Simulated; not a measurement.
# Te₂Mo: two normal modes frozen in

Computed with an electronic-structure code (DFT PBE+D3(BJ), scalar-relativistic, plane waves, PAW, unless a step's input says otherwise).

**1. The system as given**

The structure is hexagonal, space group P-6m2 (No. 187). Conventional cell: a = 3.560 Å, b = 3.560 Å, c = 17.524 Å, α = 90.00°, β = 90.00°, γ = 120.00°. Te (site symmetry 3m) is surrounded by 3 Mo at 2.73 Å. Mo (site symmetry -6m2) is surrounded by 6 Te at 2.73 Å.

Coordinates:

```cif
data_structure
_symmetry_space_group_name_H-M 'P 1'
_symmetry_Int_Tables_number 1
_cell_length_a 3.5602
_cell_length_b 3.5602
_cell_length_c 17.5241
_cell_angle_alpha 90.000
_cell_angle_beta 90.000
_cell_angle_gamma 120.000
_cell_volume 192.36
loop_
_atom_site_label
_atom_site_type_symbol
_atom_site_fract_x
_atom_site_fract_y
_atom_site_fract_z
_atom_site_occupancy
Te1 Te 0.33333 0.66667 0.89786 1
Te2 Te 0.33333 0.66667 0.10214 1
Mo1 Mo 0.00000 0.00000 0.00000 1
```

The structure comes from the Materials Project (structure only). Such an entry need not be the stable form.

**7. The grid**

The energy is mapped over two normal modes frozen in (zone-centre modes of the cell shown).

First coordinate, amplitude of mode 4 (115 cm⁻¹), largest displacement: 7 values from −0.155 Å. Second coordinate, amplitude of mode 8 (235 cm⁻¹), largest displacement: 7 values from −0.15 Å.

Nothing else is relaxed (the cell and all other modes fixed). Energies count from the relaxed high-symmetry cell. Points are written as (first, second).

Displacement patterns for an amplitude of 1 (Å):

```
atom      x1     y1     z1     x2      y2     z2
 Te1   1.000  0.000  0.000  0.000  -0.376  0.000
 Te2  -1.000  0.000  0.000  0.000  -0.376  0.000
 Mo3   0.000  0.000  0.000  0.000   1.000  0.000
```

(The set-up runs are not shown.)

**8. Point (0.000 Å, 0.05 Å)**

Contents of input.yaml:

```yaml
crystal:
  lattice:
    - [3.4951583719, 0.0, 0.0]
    - [-1.747579186, 3.0268959403, 0.0]
    - [0.0, 0.0, 7.624554666]
  atoms:
    - { symbol: Te, position: [0.33022801, 0.66045602, 0.7614144829] }
    - { symbol: Te, position: [0.33022801, 0.66045602, 0.2385855171] }
    - { symbol: Mo, position: [0.0082592862, 0.0165185725, 0.0] }
basis:
  ecutwfc: 420
kpoints:
  mp_grid: { grid: [9, 9, 4] }
hamiltonian:
  xc: pbe
  dispersion: d3bj
scf:
  occupations: { method: gaussian, width: 0.05 }
output:
  forces: true
  stress: true
  eigenvalues: true
```

Launch:

```
$ dft run input.yaml --threads 1 --pin off --max-ram 2048MiB --backend cpu --events-out ev --progress --plain --runs-dir out
```

**Question.** How long does this run take on 1 thread of Arm Neoverse V1, shared host, and how much memory does it need?

About 17 s, with a peak of 0.39 GiB.
